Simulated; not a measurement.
Write the native input for the program that does the following.

| Property | Result |
| --- | --- |
| Task | single point |
| Functional | PBEsol |
| Potentials or basis | built-in PAW |
| Cutoff | 420 eV (not typed: the program's choice for these potentials) |
| k mesh | 10 × 10 × 10 |
| Occupations | fermi-dirac, width 0.05 eV |
| Spin | no spin polarisation |

The system is HfTaN2.

```
Ta Hf N
1.0
     1.58632    0.91586    5.13439
    -1.58632    0.91586    5.13439
     0.00000   -1.83172    5.13439
Ta Hf N
1 1 2
Direct
  0.50000 0.50000 0.50000
  0.00000 0.00000 0.00000
  0.74970 0.74970 0.74970
  0.25030 0.25030 0.25030
```

The cell comes from a database or a generator and needn't be the stable form of this composition.

One way to write it, as run:

input.yaml

```yaml
crystal:
  lattice:
    - [1.5863159867, 0.915859962, 5.1343890851]
    - [-1.5863159867, 0.915859962, 5.1343890851]
    - [0.0, -1.8317199239, 5.1343890851]
  atoms:
    - { symbol: Ta, position: [0.5, 0.5, 0.5] }
    - { symbol: Hf, position: [0.0, 0.0, 0.0] }
    - { symbol: "N", position: [0.749702, 0.749702, 0.749702] }
    - { symbol: "N", position: [0.250298, 0.250298, 0.250298] }
hamiltonian:
  xc: pbesol
  pseudopotentials: { kind: paw }
kpoints:
  mp_grid: { grid: [10, 10, 10] }
scf:
  occupations: { method: fermi_dirac, width: 0.05 }
output:
  forces: true
  stress: true
  eigenvalues: true
```

Potentials or basis: built-in PAW.

Command:

```sh
$ dft run input.yaml --threads 2 --pin off --max-ram 5632MiB --backend cpu --events-out ev --progress --plain --runs-dir out
```

It gave:

```yaml
Pressure: -7.8 GPa
Largest_force: 0.257 eV/Å
Band_gap_on_the_k_mesh: none (metal or under the smearing width)
```

Caveat: the pressure holds a Pulay correction of +0.5 GPa for the finite cutoff; the PAW data sets come from PBE, with cores solved anew for the run's functional, which leaves a small shift of forces and pressure.

Run time: 4.4 s on 2 threads of Arm Neoverse V2, with other jobs on the host, peak memory 0.42 GiB.
